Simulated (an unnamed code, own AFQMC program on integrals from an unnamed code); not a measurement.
# GeNH (singlet): AFQMC on the coupled-cluster ladder at distance Ge1–N2 = 1.644 Å, cc-pVDZ

Aim: compute GeNH (singlet) with auxiliary-field quantum Monte Carlo on the same integrals as coupled cluster, and set the energies side by side.

Computed with the unnamed code, Gaussian basis, and an in-house AFQMC program on its integrals; all values are calculated. Level: cc-pVDZ, frozen cores.

Plan: PBE (unrestricted); r2SCAN (unrestricted); PBE0 (unrestricted); B3LYP (unrestricted); wB97M-V (unrestricted); B2PLYP (unrestricted); CCSD(T) on RHF; CCSDT(Q) on RHF; Phaseless AFQMC, CISD trial on RHF; Phaseless AFQMC, single-determinant trial on RHF; Free-projection AFQMC, CISD trial on RHF; Phaseless AFQMC, first-order trial on RHF; Free-projection AFQMC, CID trial on RHF; UHF; CCSD(T) on UHF; CCSDT(Q) on UHF; Phaseless AFQMC, CISD trial on UHF; Free-projection AFQMC, CISD trial on UHF; Phaseless AFQMC, first-order trial on UHF; Free-projection AFQMC, CID trial on UHF.

10 further runs of the same task are left out: 10 that didn't finish.

## (1) What is computed

The geometry derives from a PBE0/def2-TZVP stationary point (not a proven minimum). One bond is set to the value named and the two fragments are kept rigid. No spin-orbit coupling is included. The filled d shell of Ge may be among the frozen orbitals whatever the setting's name suggests; the logs give the count.

3 atoms, charge 0, spin multiplicity 1.

Atoms are counted from 1 here; the program's logs count them from 0.

Bond lengths: Ge1–N2 1.644 Å, N2–H3 1.003 Å. Angles: Ge1–N2–H3 180.0°.

## (2) PBE (unrestricted)

File in.yaml:

```yaml
crystal:
  periodic: [false, false, false]
  atoms:
    - {symbol: Ge, position_ang: [0.000000, 0.000000, 1.430501]}
    - {symbol: N, position_ang: [0.000000, 0.000000, -0.213910]}
    - {symbol: H, position_ang: [0.000000, 0.000000, -1.216591]}
basis:
  gaussian: {orbitals: cc-pVDZ}
magnetization: {spin_polarized: true, initial_magnetization: 0}
hamiltonian: {xc: {name: PBE}}
output: {orbitals: {seedname: orbitals}}
```

On the command line:

```console
$ dft run in.yaml --threads 1 --pin off --events-out ev --progress --plain --max-ram 1382MiB
```

What it wrote:

```text
Functional definition: PBE
  name "PBE"
  cite "Perdew, Burke & Ernzerhof, Phys. Rev. Lett. 77, 3865 (1996) doi:10.1103/PhysRevLett.77.3865"
  parent pbe
  parameter kappa = 0.804
  parameter beta = 0.06672455060314922
  exchange = pbe_x(kappa = kappa, mu = beta*pi^2/3)
  correlation = pbe_c(beta = beta)
509 factors; integrals over basis functions are off by at most 1.3e-3 eV
mean field evaluation 1: about -57999.1509 eV, gradient 5.4e1 eV
mean field evaluation 2: about -57897.8228 eV, gradient 1.1e2 eV
mean field evaluation 4: about -58011.5123 eV, gradient 1.4e1 eV
mean field evaluation 8: about -58012.7848 eV, gradient 4.1e-2 eV
mean field -58012.78385705 eV, -2131.9304842693 hartree, gradient 6.2e-5 eV, S^2 0.000000; 0 other end points of the search recorded, 0 dependent functions left out
reference -58012.78388144 eV, -2131.9304851658 hartree; 20, 20 occupied and 26, 26 virtual orbitals, 509 factors
Total energy: -58012.78388144 eV, -2131.9304851658 hartree
```

It took 1.8 s on 1 thread of Arm Neoverse N1, shared host.

From the report: ⟨S²⟩ of the determinant 0.000 (pure singlet: 0.00).

## (3) r2SCAN (unrestricted)

in.yaml: that of step 2 with these lines changed.

```diff
@@ -9,3 +9,2 @@
 magnetization: {spin_polarized: true, initial_magnetization: 0}
-hamiltonian: {xc: {name: PBE}}
-output: {orbitals: {seedname: orbitals}}
+hamiltonian: {xc: {name: r2SCAN}}
```

Same command.

What it wrote:

```text
Functional definition: r2SCAN
  name "r2SCAN"
  cite "Furness, Kaplan, Ning, Perdew & Sun, J. Phys. Chem. Lett. 11, 8208 (2020) doi:10.1021/acs.jpclett.0c02405"
  cite "Furness, Kaplan, Ning, Perdew & Sun, J. Phys. Chem. Lett. 11, 9248 (2020) doi:10.1021/acs.jpclett.0c03077"
  parent r2scan
  parameter k0 = 0.174
  parameter k1 = 0.065
  parameter a1 = 4.9479
  exchange = r2scan_x(k0 = k0, k1 = k1, a1 = a1)
  correlation = r2scan_c
509 factors; integrals over basis functions are off by at most 1.3e-3 eV
mean field evaluation 1: about -58010.3339 eV, gradient 5.0e1 eV
mean field evaluation 2: about -57922.9042 eV, gradient 1.0e2 eV
mean field evaluation 4: about -58021.2484 eV, gradient 9.1e0 eV
mean field evaluation 8: about -58021.8046 eV, gradient 2.7e-1 eV
mean field -58021.80504062 eV, -2132.2620066507 hartree, gradient 2.7e-5 eV, S^2 0.000000; 0 other end points of the search recorded, 0 dependent functions left out
reference -58021.80504907 eV, -2132.2620069613 hartree; 20, 20 occupied and 26, 26 virtual orbitals, 509 factors
Total energy: -58021.80504907 eV, -2132.2620069613 hartree
```

Wall time 4.4 s (1 thread of Arm Neoverse N1, shared host).

From the report: ⟨S²⟩ of the determinant 0.000 (pure singlet: 0.00).

## (4) PBE0 (unrestricted)

in.yaml: that of step 3 with these lines changed.

```diff
@@ -9,2 +9,3 @@
 magnetization: {spin_polarized: true, initial_magnetization: 0}
-hamiltonian: {xc: {name: r2SCAN}}
+hamiltonian: {xc: {name: PBE0}}
+output: {orbitals: {seedname: orbitals}}
```

Launched as before.

What it wrote:

```text
Functional definition: PBE0
  name "PBE0"
  cite "Adamo & Barone, J. Chem. Phys. 110, 6158 (1999) doi:10.1063/1.478522"
  cite "Perdew, Burke & Ernzerhof, Phys. Rev. Lett. 77, 3865 (1996) doi:10.1103/PhysRevLett.77.3865"
  parent pbe
  parameter a = 0.25
  parameter kappa = 0.804
  parameter beta = 0.06672455060314922
  exchange = (1 - a)*pbe_x(kappa = kappa, mu = beta*pi^2/3) + a*exact_x
  correlation = pbe_c(beta = beta)
509 factors; integrals over basis functions are off by at most 1.3e-3 eV
mean field evaluation 1: about -58004.2078 eV, gradient 4.6e1 eV
mean field evaluation 2: about -57936.4104 eV, gradient 9.8e1 eV
mean field evaluation 4: about -58013.9187 eV, gradient 3.2e0 eV
mean field evaluation 8: about -58014.0145 eV, gradient 1.0e-1 eV
mean field evaluation 16: about -58014.0146 eV, gradient 8.5e-5 eV
mean field -58014.01459622 eV, -2131.9757130997 hartree, gradient 8.5e-5 eV, S^2 0.000000; 0 other end points of the search recorded, 0 dependent functions left out
reference -58014.01461448 eV, -2131.9757137708 hartree; 20, 20 occupied and 26, 26 virtual orbitals, 509 factors
Total energy: -58014.01461448 eV, -2131.9757137708 hartree
```

It took 2.5 s on 1 thread of Arm Neoverse N1, shared host.

From the report: ⟨S²⟩ of the determinant 0.000 (pure singlet: 0.00).

## (5) B3LYP (unrestricted)

in.yaml: that of step 4 with these lines changed.

```diff
@@ -9,3 +9,2 @@
 magnetization: {spin_polarized: true, initial_magnetization: 0}
-hamiltonian: {xc: {name: PBE0}}
-output: {orbitals: {seedname: orbitals}}
+hamiltonian: {xc: {name: B3LYP}}
```

Launched as before.

What it wrote (excerpt; [...] marks lines left out):

```text
Functional definition: B3LYP
  name "B3LYP"
  cite "Stephens, Devlin, Chabalowski & Frisch, J. Phys. Chem. 98, 11623 (1994) doi:10.1021/j100096a001"
  cite "Becke, Phys. Rev. A 38, 3098 (1988) doi:10.1103/PhysRevA.38.3098"
  cite "Lee, Yang & Parr, Phys. Rev. B 37, 785 (1988) doi:10.1103/PhysRevB.37.785"
  cite "Vosko, Wilk & Nusair, Can. J. Phys. 58, 1200 (1980) doi:10.1139/p80-159"
[...]
509 factors; integrals over basis functions are off by at most 1.3e-3 eV
[...]
mean field -58024.26400578 eV, -2132.3523719536 hartree, gradient 1.6e-5 eV, S^2 0.000000; 0 other end points of the search recorded, 0 dependent functions left out
reference -58024.26417415 eV, -2132.3523781410 hartree; 20, 20 occupied and 26, 26 virtual orbitals, 509 factors
Total energy: -58024.26417415 eV, -2132.3523781410 hartree
```

Wall time 2.5 s (1 thread of Arm Neoverse N1, shared host).

From the report: ⟨S²⟩ of the determinant 0.000 (pure singlet: 0.00).

## (6) wB97M-V (unrestricted)

in.yaml: that of step 5 with these lines changed.

```diff
@@ -9,2 +9,3 @@
 magnetization: {spin_polarized: true, initial_magnetization: 0}
-hamiltonian: {xc: {name: B3LYP}}
+hamiltonian: {xc: {name: wB97M-V}}
+output: {orbitals: {seedname: orbitals}}
```

Same command.

What it wrote (excerpt; [...] marks lines left out):

```text
Functional definition: wB97M-V
  name "wB97M-V"
  cite "Mardirossian & Head-Gordon, J. Chem. Phys. 144, 214110 (2016) doi:10.1063/1.4952647"
  cite "Becke, J. Chem. Phys. 107, 8554 (1997) doi:10.1063/1.475007"
  cite "Vydrov & Van Voorhis, J. Chem. Phys. 133, 244103 (2010) doi:10.1063/1.3521275"
  # Of w^i u^j: cxij and so on, Table III.
[...]
  gx(w, u) = 1 - cx + cx01*u + cx10*w
  gss(w, u) = css00 + css04*u^4 + css10*w + css20*w^2 + css43*w^4*u^3
  gos(w, u) = cos00 + cos10*w + (cos20 + cos21*u)*w^2 + (cos60 + cos61*u)*w^6
[...]
      + integral(e_c_pw_mod_opposite_spin*gos(b97_w_opposite, b97_u_opposite)) + vv10(b, c)
509 factors; integrals over basis functions are off by at most 1.3e-3 eV
132 factors; integrals over basis functions are off by at most 6.0e-6 eV
[...]
mean field -58019.40006014 eV, -2132.1736252484 hartree, gradient 2.3e-5 eV, S^2 0.000000; 0 other end points of the search recorded, 0 dependent functions left out
reference -58019.40008959 eV, -2132.1736263304 hartree; 20, 20 occupied and 26, 26 virtual orbitals, 509 factors
Total energy: -58019.40008959 eV, -2132.1736263304 hartree
```

It took 9.5 s on 1 thread of Arm Neoverse N1, shared host.

From the report: ⟨S²⟩ of the determinant 0.000 (pure singlet: 0.00).

## (7) B2PLYP (unrestricted)

in.yaml: that of step 6 with these lines changed.

```diff
@@ -9,3 +9,3 @@
 magnetization: {spin_polarized: true, initial_magnetization: 0}
-hamiltonian: {xc: {name: wB97M-V}}
-output: {orbitals: {seedname: orbitals}}
+hamiltonian: {xc: {name: B2PLYP}}
+correlation: {electrons: outside_noble_gas}
```

Same command.

What it wrote (excerpt; [...] marks lines left out):

```text
Functional definition: B2PLYP
  name "B2PLYP"
  cite "Grimme, J. Chem. Phys. 124, 034108 (2006) doi:10.1063/1.2148954"
  cite "Becke, Phys. Rev. A 38, 3098 (1988) doi:10.1103/PhysRevA.38.3098"
  cite "Lee, Yang & Parr, Phys. Rev. B 37, 785 (1988) doi:10.1103/PhysRevB.37.785"
[...]
509 factors; integrals over basis functions are off by at most 1.3e-3 eV
[...]
mean field -58007.90028687 eV, -2131.7510163756 hartree, gradient 2.6e-6 eV, S^2 0.000000; 4 other end points of the search recorded, 0 dependent functions left out
15 core orbitals not correlated: weight in the atoms' cores, before any rotation towards them, 0.993 or more for the frozen orbitals, at most 0.005 for the correlated occupied ones
reference -58007.90039386 eV, -2131.7510203071 hartree; 5, 5 occupied and 26, 26 virtual orbitals, 509 factors
second order -9.21061693 eV of doubles, -0.00000000 eV of singles
Total energy: -58010.38726043 eV, -2131.8424109680 hartree
```

Run time: 5.5 s. Hardware: 1 thread of Arm Neoverse N1, shared host.

From the report: ⟨S²⟩ of the determinant 0.000 (pure singlet: 0.00).

## (8) CCSD(T) on RHF

in.yaml: that of step 7 with these lines changed.

```diff
@@ -8,4 +8,3 @@
   gaussian: {orbitals: cc-pVDZ}
-magnetization: {spin_polarized: true, initial_magnetization: 0}
-hamiltonian: {xc: {name: B2PLYP}}
-correlation: {electrons: outside_noble_gas}
+magnetization: {spin_polarized: false}
+correlation: {method: ccsd_t, electrons: outside_noble_gas, hamiltonian_folder: ham}
```

Launched as before.

What it wrote (excerpt; [...] marks lines left out):

```text
Functional definition: HF
  name "HF"
  cite "Fock, Z. Phys. 61, 126 (1930) doi:10.1007/BF01340294"
  parent pbe
[...]
509 factors; integrals over basis functions are off by at most 1.3e-3 eV
[...]
mean field -57969.37466729 eV, -2130.3352259693 hartree, gradient 1.2e-6 eV, S^2 0.000000; 0 other end points of the search recorded, 0 dependent functions left out; unrestricted orbitals would lower it
15 core orbitals not correlated: weight in the atoms' cores, before any rotation towards them, 0.995 or more for the frozen orbitals, at most 0.004 for the correlated occupied ones
reference -57969.37466729 eV, -2130.3352259693 hartree; 5, 5 occupied and 26, 26 virtual orbitals, 509 factors
second order -7.05942196 eV of doubles, -0.00000000 eV of singles
cycle   1  -6.85000506 eV  change    2.1e-1 eV  update   1.3e-1
[...]
cycle  10  -7.29288516 eV  change    5.5e-6 eV  update   2.3e-6
perturbative correction -0.36087086 eV, -0.0132617595 hartree
Total energy: -57977.02842331 eV, -2130.6164963153 hartree
```

It took 1.2 s on 1 thread of Arm Neoverse N1, shared host.

From the report: correlation -7.6538 eV; T1 0.029; largest double amplitude 0.10.

This run also writes the integrals to the folder ham.

## (9) CCSDT(Q) on RHF

in.yaml: that of step 8 with these lines changed.

```diff
@@ -9,2 +9,2 @@
 magnetization: {spin_polarized: false}
-correlation: {method: ccsd_t, electrons: outside_noble_gas, hamiltonian_folder: ham}
+correlation: {method: ccsdt_q, electrons: outside_noble_gas}
```

Launched as before.

What it wrote (excerpt; [...] marks lines left out):

```text
Functional definition: HF
  name "HF"
  cite "Fock, Z. Phys. 61, 126 (1930) doi:10.1007/BF01340294"
  parent pbe
[...]
863 factors; integrals over basis functions are off by at most 1.8e-7 eV
[...]
mean field -57969.37489407 eV, -2130.3352343034 hartree, gradient 1.2e-6 eV, S^2 0.000000; 0 other end points of the search recorded, 0 dependent functions left out; unrestricted orbitals would lower it
15 core orbitals not correlated: weight in the atoms' cores, before any rotation towards them, 0.995 or more for the frozen orbitals, at most 0.004 for the correlated occupied ones
reference -57969.37489407 eV, -2130.3352343034 hartree; 5, 5 occupied and 26, 26 virtual orbitals, 863 factors
second order -7.05942629 eV of doubles, -0.00000000 eV of singles
cycle   1  -6.85000130 eV  change    2.1e-1 eV  update   1.5e-1
[...]
cycle  14  -7.66758623 eV  change   -6.0e-8 eV  update   6.5e-7
perturbative correction -0.04808032 eV, -0.0017669191 hartree
Total energy: -57977.09056061 eV, -2130.6187798190 hartree
```

Wall time 5.5 s (1 thread of Arm Neoverse N1, shared host).

From the report: correlation -7.7157 eV; T1 0.029; largest double amplitude 0.12.

## (10) Phaseless AFQMC, CISD trial on RHF

It reads the integrals that the CCSD(T) run on this determinant wrote.

On the command line:

```console
$ afqmc ham --method phaseless --trial cisd --walkers 100 --populations 1 --least-time 40 --time-step 0.005 --steps-per-block 50 --equilibration-blocks 28 --max-blocks 300 --target-error 0.00038 --factor-cut 1e-05 --seed 5540 --release-times 0.24,0.51,0.99,1.62,2.4 --release-step 0.03 --release-every 4 --taylor-order 6
```

What it wrote:

```text
orbitals 31  electrons 5 5  factors 237 of 509
reference energy -2130.33522597 Eh
CCSD correlation -0.26800863 Eh in 11 cycles, weight of the determinant in the CISD state 0.8627
energy of the start -2130.603234 Eh
 block  time / (1/Eh)  mean weight  energy / Eh
     1     0.250  1.0011  -2130.600335
     2     0.500  1.0015  -2130.602573
     3     0.750  0.9980  -2130.605154
     4     1.000  1.0005  -2130.608588
     5     1.250  0.9969  -2130.608612
     6     1.500  0.9983  -2130.606790
     7     1.750  1.0020  -2130.608689
     8     2.000  1.0011  -2130.611542
     9     2.250  0.9999  -2130.617811
    10     2.500  0.9988  -2130.611694
    17     4.250  0.9973  -2130.615392
    25     6.250  1.0003  -2130.605158
    33     8.250  0.9980  -2130.622308
    41    10.250  0.9999  -2130.613842
    49    12.250  1.0008  -2130.619690
    57    14.250  1.0002  -2130.618791
    65    16.250  0.9990  -2130.613000
    73    18.250  0.9979  -2130.624317
    81    20.250  1.0000  -2130.619510
    89    22.250  0.9972  -2130.613163
    97    24.250  0.9986  -2130.616008
   105    26.250  1.0000  -2130.619732
   113    28.250  0.9987  -2130.616250
   121    30.250  0.9988  -2130.612323
   129    32.250  0.9991  -2130.605913
   137    34.250  0.9979  -2130.617569
   145    36.250  1.0009  -2130.619275
   153    38.250  0.9994  -2130.615092
   161    40.250  1.0006  -2130.622086
   169    42.250  1.0009  -2130.609861
   177    44.250  1.0005  -2130.621416
   185    46.250  0.9992  -2130.612734
   193    48.250  1.0017  -2130.613686
   201    50.250  1.0014  -2130.617455
   209    52.250  1.0016  -2130.615288
   217    54.250  1.0009  -2130.621324
   225    56.250  1.0000  -2130.621633
   233    58.250  0.9997  -2130.611304
   241    60.250  1.0020  -2130.603938
   249    62.250  0.9991  -2130.628573
   257    64.250  1.0018  -2130.613228
   265    66.250  0.9993  -2130.612974
   273    68.250  0.9978  -2130.609744
   281    70.250  0.9995  -2130.618709
   289    72.250  1.0012  -2130.613397
   297    74.250  1.0002  -2130.609056
   305    76.250  0.9981  -2130.624202
   313    78.250  0.9992  -2130.625281
   321    80.250  1.0011  -2130.611868
blocks merged  error / Eh  count
     1  0.000370  300
     2  0.000439  150
     4  0.000507  75
     8  0.000568  37
    16  0.000605  18
    32  0.000684  9
released: time / (1/Eh)  energy / Eh  error  mean overlap
  0.24  -2130.616737  0.000921  0.9997
  0.51  -2130.617689  0.000609  0.9955
  0.99  -2130.618057  0.000815  0.9869
  1.62  -2130.617646  0.000643  1.0022
  2.40  -2130.618007  0.000730  1.0051
energy -2130.617608 +/- 0.000605 Eh
```

Energy -57977.0587 ± 0.0165 eV. Caveats: constraint bias not in the error; error above the target.

## (11) Phaseless AFQMC, single-determinant trial on RHF

It reads the integrals that the CCSD(T) run on this determinant wrote.

On the command line:

```console
$ afqmc ham --method phaseless --trial hf --walkers 200 --populations 1 --least-time 40 --time-step 0.005 --steps-per-block 20 --equilibration-blocks 112 --max-blocks 600 --target-error 0.00114 --factor-cut 1e-05 --seed 7347 --taylor-order 6
```

What it wrote:

```text
orbitals 31  electrons 5 5  factors 237 of 509
reference energy -2130.33522597 Eh
CCSD correlation -0.26800863 Eh in 11 cycles, weight of the determinant in the CISD state 0.8627
energy of the start -2130.335226 Eh
 block  time / (1/Eh)  mean weight  energy / Eh
     1     0.100  1.0011  -2130.396183
     2     0.200  1.0023  -2130.433576
     3     0.300  1.0007  -2130.459891
     4     0.400  1.0026  -2130.477169
     5     0.500  1.0012  -2130.517520
     6     0.600  1.0033  -2130.541307
     7     0.700  1.0007  -2130.548620
     8     0.800  1.0013  -2130.552768
     9     0.900  1.0003  -2130.546959
    10     1.000  1.0003  -2130.574933
    18     1.800  0.9988  -2130.594427
    35     3.500  0.9992  -2130.649595
    52     5.200  0.9994  -2130.600968
    69     6.900  1.0009  -2130.609120
    86     8.600  0.9979  -2130.620321
   103    10.300  0.9986  -2130.685714
   120    12.000  0.9990  -2130.598994
   137    13.700  1.0002  -2130.607193
   154    15.400  1.0008  -2130.643807
   171    17.100  1.0005  -2130.623955
   188    18.800  1.0014  -2130.616777
   205    20.500  0.9975  -2130.620478
   222    22.200  1.0004  -2130.646597
   239    23.900  1.0003  -2130.628082
   256    25.600  0.9988  -2130.655571
   273    27.300  0.9986  -2130.577345
   290    29.000  1.0009  -2130.591159
   307    30.700  0.9995  -2130.610058
   324    32.400  1.0009  -2130.634322
   341    34.100  0.9988  -2130.642580
   358    35.800  1.0016  -2130.648930
   375    37.500  0.9990  -2130.605955
   392    39.200  1.0009  -2130.617510
   409    40.900  0.9999  -2130.658334
   426    42.600  1.0008  -2130.618501
   443    44.300  0.9991  -2130.628081
   460    46.000  1.0008  -2130.642848
   477    47.700  0.9997  -2130.605227
   494    49.400  0.9994  -2130.604590
   511    51.100  0.9995  -2130.620185
   528    52.800  0.9996  -2130.609177
   545    54.500  0.9996  -2130.594187
   562    56.200  1.0002  -2130.596730
   579    57.900  0.9998  -2130.583460
   596    59.600  1.0002  -2130.570375
   613    61.300  0.9986  -2130.592919
   630    63.000  1.0004  -2130.682950
   647    64.700  1.0000  -2130.591307
   664    66.400  1.0001  -2130.626308
   681    68.100  1.0001  -2130.611479
   698    69.800  0.9999  -2130.678187
blocks merged  error / Eh  count
     1  0.001087  600
     2  0.001449  300
     4  0.001871  150
     8  0.002372  75
    16  0.002665  37
    32  0.003117  18
    64  0.003902  9
energy -2130.623767 +/- 0.003117 Eh
```

Energy -57977.2263 ± 0.0848 eV. Caveats: constraint bias not in the error; error above the target. The error still grows with block length (0.0725 to 0.1062 eV), so the bar may be too small.

## (12) Free-projection AFQMC, CISD trial on RHF

It reads the integrals that the CCSD(T) run on this determinant wrote.

On the command line:

```console
$ afqmc ham --method free --trial cisd --walkers 100 --time-step 0.03 --max-blocks 80 --target-error 0.00038 --factor-cut 1e-05 --seed 747 --times 0,0.21,0.42,0.81,1.2,1.8,2.4,3 --taylor-order 8
```

What it wrote:

```text
orbitals 31  electrons 5 5  factors 237 of 509
reference energy -2130.33522597 Eh
CCSD correlation -0.26800863 Eh in 11 cycles, weight of the determinant in the CISD state 0.8627
repeat  energy at the last time / Eh  error
    10  -2130.616298  0.002450
    20  -2130.616272  0.001436
    30  -2130.616991  0.001213
    40  -2130.617587  0.001024
    50  -2130.617814  0.000897
    60  -2130.617972  0.000793
    70  -2130.617912  0.000775
    80  -2130.617951  0.000705
time / (1/Eh)  energy / Eh  error  mean overlap
  0.00  -2130.603047  0.000523  1.1586
  0.21  -2130.609036  0.000471  1.1627
  0.42  -2130.611739  0.000442  1.1730
  0.81  -2130.614940  0.000461  1.1724
  1.20  -2130.615890  0.000510  1.1863
  1.80  -2130.616432  0.000543  1.1986
  2.40  -2130.617497  0.000601  1.2003
  3.00  -2130.617951  0.000705  1.2058
energy -2130.617951 +/- 0.000705 Eh
```

Energy -57977.0680 ± 0.0192 eV. Caveats: remainder of the start not in the error; error above the target.

[end of part 1 of 2]
